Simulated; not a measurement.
**C6H3FHf: a spread of methods and bases**

How do the results and run time of C6H3FHf respond when the settings are drawn wide?

Computed with an electronic-structure code, Gaussian basis. Level: the settings change from run to run.

## 1. The molecule

An earlier PBE0-D4 in a triple-zeta def2 set relaxation fixed the geometry. Hf takes a core potential in def2 sets; no spin-orbit term is included.

11 atoms, charge 0, spin multiplicity 1.

Atoms are counted from 1 here; the program's logs count them from 0.

Bond lengths: C1–C2 1.215 Å, C1–H9 1.067 Å, C2–Hf3 2.170 Å, Hf3–F4 1.887 Å, Hf3–C5 2.170 Å, Hf3–C7 2.170 Å, C5–C6 1.215 Å, C6–H10 1.067 Å, C7–C8 1.215 Å, C8–H11 1.067 Å. Angles: C2–C1–H9 179.9°, C1–C2–Hf3 179.4°, C2–Hf3–F4 109.3°, C2–Hf3–C5 109.6°, C2–Hf3–C7 109.7°, F4–Hf3–C5 109.3°, F4–Hf3–C7 109.3°, C5–Hf3–C7 109.6°, Hf3–C5–C6 179.4°, C5–C6–H10 179.9°, Hf3–C7–C8 179.4°, C7–C8–H11 179.9°.

As a file:

```
C    -0.6589    0.1402    3.1435
C    -0.6786    0.1340    1.9285
Hf   -0.6898    0.1196   -0.2419
F    -2.4466    0.4247   -0.8583
C     0.6144    1.6856   -0.9887
C     1.3548    2.5568   -1.4004
C    -0.0019   -1.8087   -0.9628
C     0.3948   -2.8863   -1.3605
H    -0.6398    0.1453    4.2108
H     2.0067    3.3213   -1.7611
H     0.7449   -3.8326   -1.7090
```

## 2. LC-wPBE/def2-TZVPP

This run has high accuracy.

File in.yaml:

```yaml
crystal:
  periodic: [false, false, false]
  atoms:
    - {symbol: C, position_ang: [-0.658883, 0.140228, 3.143528]}
    - {symbol: C, position_ang: [-0.678617, 0.134008, 1.928467]}
    - {symbol: Hf, position_ang: [-0.689830, 0.119558, -0.241940]}
    - {symbol: F, position_ang: [-2.446579, 0.424727, -0.858323]}
    - {symbol: C, position_ang: [0.614353, 1.685586, -0.988699]}
    - {symbol: C, position_ang: [1.354823, 2.556792, -1.400410]}
    - {symbol: C, position_ang: [-0.001853, -1.808667, -0.962806]}
    - {symbol: C, position_ang: [0.394809, -2.886293, -1.360531]}
    - {symbol: H, position_ang: [-0.639773, 0.145343, 4.210825]}
    - {symbol: H, position_ang: [2.006673, 3.321327, -1.761083]}
    - {symbol: H, position_ang: [0.744868, -3.832609, -1.709038]}
basis:
  gaussian: {orbitals: def2-TZVPP}
hamiltonian: {xc: {name: LC-wPBE}}
accuracy: high
```

Launch:

```
> dft run in.yaml --threads 4 --pin off --events-out ev --progress --plain --max-ram 11315MiB
```

The program printed:

```text
Functional definition: LC-wPBE
  name "LC-wPBE"
  cite "Vydrov & Scuseria, J. Chem. Phys. 125, 234109 (2006) doi:10.1063/1.2409292"
  cite "Heyd & Scuseria, J. Chem. Phys. 120, 7274 (2004) doi:10.1063/1.1668634"
  cite "Ernzerhof & Perdew, J. Chem. Phys. 109, 3313 (1998) doi:10.1063/1.476928"
  cite "Perdew, Burke & Ernzerhof, Phys. Rev. Lett. 77, 3865 (1996) doi:10.1103/PhysRevLett.77.3865"
  parent pbe
  parameter omega = 0.4/bohr
  exchange = pbe_x_sr(omega) + exact_x_lr(omega)
  correlation = pbe_c
5039 factors; integrals over basis functions are off by at most 1.3e-6 eV
1079 factors; integrals over basis functions are off by at most 1.3e-7 eV
mean field evaluation 1: about -10278.7453 eV, gradient 7.0e1 eV
mean field evaluation 2: about -10279.7273 eV, gradient 7.4e1 eV
mean field evaluation 4: about -10289.0293 eV, gradient 4.2e0 eV
mean field evaluation 8: about -10289.0836 eV, gradient 5.5e-1 eV
mean field evaluation 16: about -10289.0846 eV, gradient 3.3e-4 eV
mean field -10289.08462800 eV, -378.1168858871 hartree, gradient 4.6e-8 eV, S^2 0.000000; 0 other end points of the search recorded, 0 dependent functions left out
reference -10289.08462800 eV, -378.1168858871 hartree; 30, 30 occupied and 285, 285 virtual orbitals, 5039 factors
Total energy: -10289.08462800 eV, -378.1168858871 hartree
```

It took 31 s on 4 threads of Arm Neoverse V1, shared host; peak memory 3 GiB.

## 3. B2PLYP/def2-mTZVP

Options: coordinates scaled by 1.12.

File in.yaml:

```yaml
crystal:
  periodic: [false, false, false]
  atoms:
    - {symbol: C, position_ang: [-0.737949, 0.157056, 3.520752]}
    - {symbol: C, position_ang: [-0.760051, 0.150089, 2.159883]}
    - {symbol: Hf, position_ang: [-0.772610, 0.133905, -0.270973]}
    - {symbol: F, position_ang: [-2.740169, 0.475694, -0.961321]}
    - {symbol: C, position_ang: [0.688075, 1.887857, -1.107343]}
    - {symbol: C, position_ang: [1.517401, 2.863607, -1.568460]}
    - {symbol: C, position_ang: [-0.002075, -2.025707, -1.078342]}
    - {symbol: C, position_ang: [0.442186, -3.232648, -1.523795]}
    - {symbol: H, position_ang: [-0.716546, 0.162784, 4.716123]}
    - {symbol: H, position_ang: [2.247474, 3.719886, -1.972412]}
    - {symbol: H, position_ang: [0.834252, -4.292522, -1.914123]}
basis:
  gaussian: {orbitals: def2-mTZVP}
hamiltonian: {xc: {name: B2PLYP}}
output: {forces: true}
```

Same command.

The program printed, shortened:

```text
Functional definition: B2PLYP
  name "B2PLYP"
  cite "Grimme, J. Chem. Phys. 124, 034108 (2006) doi:10.1063/1.2148954"
  cite "Becke, Phys. Rev. A 38, 3098 (1988) doi:10.1103/PhysRevA.38.3098"
  cite "Lee, Yang & Parr, Phys. Rev. B 37, 785 (1988) doi:10.1103/PhysRevB.37.785"
[...]
1704 factors; integrals over basis functions are off by at most 1.4e-3 eV
[...]
mean field -10266.57265909 eV, -377.2895862888 hartree, gradient 3.0e-6 eV, S^2 0.000000; 0 other end points of the search recorded, 0 dependent functions left out
7 core orbitals not correlated: weight in the atoms' cores, before any rotation towards them, 1.000 or more for the frozen orbitals, at most 0.000 for the correlated occupied ones
reference -10266.57288850 eV, -377.2895947195 hartree; 23, 23 occupied and 148, 148 virtual orbitals, 1704 factors
second order -44.62075526 eV of doubles, -0.00000000 eV of singles
[...]
Atom 1 at    -0.760051     0.150089     2.159883 Å, force     0.135487     0.021906     5.607350 eV/Å
Atom 2 at    -0.772610     0.133905    -0.270973 Å, force    -0.724497     0.126377    -0.254527 eV/Å
Atom 3 at    -2.740169     0.475694    -0.961321 Å, force     3.383302    -0.587695     1.187151 eV/Å
Atom 4 at     0.688075     1.887857    -1.107343 Å, force     3.451586     4.001979    -1.879049 eV/Å
Atom 5 at     1.517401     2.863607    -1.568460 Å, force    -3.060544    -3.605652     1.705570 eV/Å
Atom 6 at    -0.002075    -2.025707    -1.078342 Å, force     1.869081    -4.966982    -1.815620 eV/Å
Atom 7 at     0.442186    -3.232648    -1.523795 Å, force    -1.637747     4.458863     1.647084 eV/Å
Atom 8 at    -0.716546     0.162784     4.716123 Å, force    -0.063910    -0.016562    -3.486097 eV/Å
Atom 9 at     2.247474     3.719886    -1.972412 Å, force    -2.130213    -2.496631     1.177282 eV/Å
Atom 10 at     0.834252    -4.292522    -1.914123 Å, force    -1.144605     3.090744     1.137754 eV/Å
Dipole moment:     0.427155    -0.074051     0.149874 e Å
```

Wall time 15 s (4 threads of Arm Neoverse V1, shared host); peak memory 0.66 GiB.

Largest force 5.609 eV/Å, dipole 2.20 D.

## 4. PBE0/def2-TZVP

This run has unrestricted orbitals, density fitting with def2-universal-jkfit.

File in.yaml:

```yaml
crystal:
  periodic: [false, false, false]
  atoms:
    - {symbol: C, position_ang: [-0.658883, 0.140228, 3.143528]}
    - {symbol: C, position_ang: [-0.678617, 0.134008, 1.928467]}
    - {symbol: Hf, position_ang: [-0.689830, 0.119558, -0.241940]}
    - {symbol: F, position_ang: [-2.446579, 0.424727, -0.858323]}
    - {symbol: C, position_ang: [0.614353, 1.685586, -0.988699]}
    - {symbol: C, position_ang: [1.354823, 2.556792, -1.400410]}
    - {symbol: C, position_ang: [-0.001853, -1.808667, -0.962806]}
    - {symbol: C, position_ang: [0.394809, -2.886293, -1.360531]}
    - {symbol: H, position_ang: [-0.639773, 0.145343, 4.210825]}
    - {symbol: H, position_ang: [2.006673, 3.321327, -1.761083]}
    - {symbol: H, position_ang: [0.744868, -3.832609, -1.709038]}
basis:
  gaussian: {orbitals: def2-TZVP, fitting: {mean_field: def2-universal-jkfit}}
magnetization: {spin_polarized: true, initial_magnetization: 0}
hamiltonian: {xc: {name: PBE0}}
output: {forces: true}
```

Launched as before.

The program printed, shortened:

```text
Functional definition: PBE0
  name "PBE0"
  cite "Adamo & Barone, J. Chem. Phys. 110, 6158 (1999) doi:10.1063/1.478522"
  cite "Perdew, Burke & Ernzerhof, Phys. Rev. Lett. 77, 3865 (1996) doi:10.1103/PhysRevLett.77.3865"
  parent pbe
[...]
808 factors; integrals over basis functions are off by at most 1.6e0 eV
[...]
mean field -10284.55834986 eV, -377.9505482332 hartree, gradient 5.3e-5 eV, S^2 0.000000; 0 other end points of the search recorded, 0 dependent functions left out
[...]
reference -10284.55838881 eV, -377.9505496646 hartree; 30, 30 occupied and 245, 245 virtual orbitals, 808 factors
Total energy: -10284.55838881 eV, -377.9505496646 hartree
Atom 0 at    -0.658883     0.140228     3.143528 Å, force    -0.000724     0.000070     0.012312 eV/Å
Atom 1 at    -0.678617     0.134008     1.928467 Å, force    -0.003294     0.000804     0.021274 eV/Å
Atom 2 at    -0.689830     0.119558    -0.241940 Å, force    -0.004109     0.000796    -0.001555 eV/Å
Atom 3 at    -2.446579     0.424727    -0.858323 Å, force    -0.015204     0.002680    -0.005266 eV/Å
Atom 4 at     0.614353     1.685586    -0.988699 Å, force     0.009964     0.016706    -0.009074 eV/Å
Atom 5 at     1.354823     2.556792    -1.400410 Å, force     0.006786     0.009261    -0.004262 eV/Å
Atom 6 at    -0.001853    -1.808667    -0.962806 Å, force     0.003618    -0.019361    -0.008672 eV/Å
Atom 7 at     0.394809    -2.886293    -1.360531 Å, force     0.003330    -0.010979    -0.004377 eV/Å
Atom 8 at    -0.639773     0.145343     4.210825 Å, force    -0.000197     0.000030     0.000078 eV/Å
Atom 9 at     2.006673     3.321327    -1.761083 Å, force    -0.000022     0.000142    -0.000355 eV/Å
Atom 10 at     0.744868    -3.832609    -1.709038 Å, force    -0.000148    -0.000149    -0.000102 eV/Å
Dipole moment:     0.317156    -0.054960     0.111280 e Å
```

It took 8.5 s on 4 threads of Arm Neoverse V1, shared host; peak memory 0.68 GiB.

Largest force 0.022 eV/Å, dipole 1.64 D, ⟨S²⟩ 0.000.

## 5. B2GP-PLYP/def2-mTZVPP

Set apart from the defaults: charge -1, multiplicity 2, a point charge of 0.50 e beside it, relativity set to scalar, the search for lower states set to off.

in.yaml, as its differences from that of step 4:

```diff
@@ -15,5 +15,7 @@
 basis:
-  gaussian: {orbitals: def2-TZVP, fitting: {mean_field: def2-universal-jkfit}}
-magnetization: {spin_polarized: true, initial_magnetization: 0}
-hamiltonian: {xc: {name: PBE0}}
+  gaussian: {orbitals: def2-mTZVPP, point_charges: [{charge: 0.50, position_ang: [4.900, 0.138, 0.565]}]}
+total_charge: -1
+magnetization: {spin_polarized: true, initial_magnetization: 1}
+hamiltonian: {xc: {name: B2GP-PLYP}, pseudopotentials: {relativity: scalar}}
+scf: {lower_state_search: off}
 output: {forces: true}
```

The command is unchanged.

The program printed, shortened:

```text
Functional definition: B2GP-PLYP
  name "B2GP-PLYP"
  cite "Karton, Tarnopolsky, Lamère, Schatz & Martin, J. Phys. Chem. A 112, 12868 (2008) doi:10.1021/jp801805p"
  cite "Becke, Phys. Rev. A 38, 3098 (1988) doi:10.1103/PhysRevA.38.3098"
  cite "Lee, Yang & Parr, Phys. Rev. B 37, 785 (1988) doi:10.1103/PhysRevB.37.785"
[...]
1809 factors; integrals over basis functions are off by at most 7.8e-4 eV
[...]
mean field -10272.64959051 eV, -377.5129093992 hartree, gradient 4.3e-6 eV, S^2 0.777290; 0 other end points of the search recorded, 0 dependent functions left out
7 core orbitals not correlated: weight in the atoms' cores, before any rotation towards them, 1.000 or more for the frozen orbitals, at most 0.000 for the correlated occupied ones
reference -10272.64974813 eV, -377.5129151916 hartree; 24, 23 occupied and 158, 159 virtual orbitals, 1809 factors
[...]
Atom 2 at    -0.689830     0.119558    -0.241940 Å, force     0.241966    -0.111333     0.162042 eV/Å
Atom 3 at    -2.446579     0.424727    -0.858323 Å, force    -1.488429     0.400545    -0.648390 eV/Å
Atom 4 at     0.614353     1.685586    -0.988699 Å, force    -0.568438    -0.881392     0.390337 eV/Å
Atom 5 at     1.354823     2.556792    -1.400410 Å, force     1.365511     1.481330    -0.664449 eV/Å
Atom 6 at    -0.001853    -1.808667    -0.962806 Å, force     0.284307     0.368923    -0.044119 eV/Å
Atom 7 at     0.394809    -2.886293    -1.360531 Å, force     0.469333    -1.435145    -0.422255 eV/Å
Atom 8 at    -0.639773     0.145343     4.210825 Å, force    -0.055748    -0.001941    -0.242837 eV/Å
Atom 9 at     2.006673     3.321327    -1.761083 Å, force    -0.207148    -0.158201     0.069181 eV/Å
Atom 10 at     0.744868    -3.832609    -1.709038 Å, force    -0.133145     0.203876     0.069082 eV/Å
Dipole moment:    -0.392201    -0.232375     0.154879 e Å
Checks for a lower state left out: starts, cluster_reference, orbital_swaps, neighbouring_geometries, increment
```

Wall time 48 s (4 threads of Arm Neoverse V1, shared host); peak memory 1.1 GiB.

Largest force 2.121 eV/Å, ⟨S²⟩ 0.777.

(Continued in part 2 of 2.)
